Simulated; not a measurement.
The system is IrRu.

```
CELL_PARAMETERS angstrom
2.72491 0.00000 0.00000
-1.36246 2.35984 0.00000
0.00000 0.00000 4.33070
ATOMIC_POSITIONS crystal
Ir 0.00000 0.00000 0.50000
Ru 0.66667 0.33333 0.00000
```

The cell comes from a database or a generator and needn't be the stable form of this composition.

| Property | Result |
| --- | --- |
| Program | unnamed code |
| Task | single point |
| Functional | PBEsol |
| Potentials or basis | built-in PAW |
| Cutoff | 420 eV (not typed: the program's choice for these potentials) |
| k mesh | 11 × 11 × 6 |
| Occupations | fermi-dirac, width 0.05 eV |
| Spin | no spin polarisation |

On this cell: pressure -6.1 GPa; largest force under 0.003 eV/Å; band gap on the k mesh none (metal or under the smearing width).

The same run follows on a disturbed copy (atoms moved at random, drawn with an rms of 0.05 Å):

```
Ir Ru
1.0
     2.72491    0.00000    0.00000
    -1.36246    2.35984    0.00000
     0.00000    0.00000    4.33070
Ir Ru
1 1
Cartesian
  0.0071 -0.0023 2.1344
  1.3331 0.7414 -0.0248
```

Problem. What changes?

Solution. The energy (extrapolated to zero smearing) moves by +5.8 meV/atom; pressure -5.9 GPa; largest force 0.404 eV/Å; band gap on the k mesh none (metal or under the smearing width).

Forces on the atoms (eV/Å):
```
Ir  -0.250 -0.309  0.071
Ru   0.250  0.309 -0.071
```

Stress tensor (GPa, compression positive):
```
-5.02  0.45 -0.05
 0.45 -5.96 -0.05
-0.05 -0.05 -6.73
```

Caveats: the PAW data sets come from PBE, with cores solved anew for the run's functional, which leaves a small shift of forces and pressure.

Cost: of two timed runs behind this (PBEsol single point; inputs of 2 atoms), the shorter needed 2.8 s of wall time and the longer 11 s, on one thread of Intel Xeon at 2.3 GHz. Launch command: `dft run input.yaml --threads 1 --pin off --max-ram 3584MiB --backend cpu --events-out ev --progress --plain --runs-dir out`. The hosts were shared with other jobs. The program was a development build.
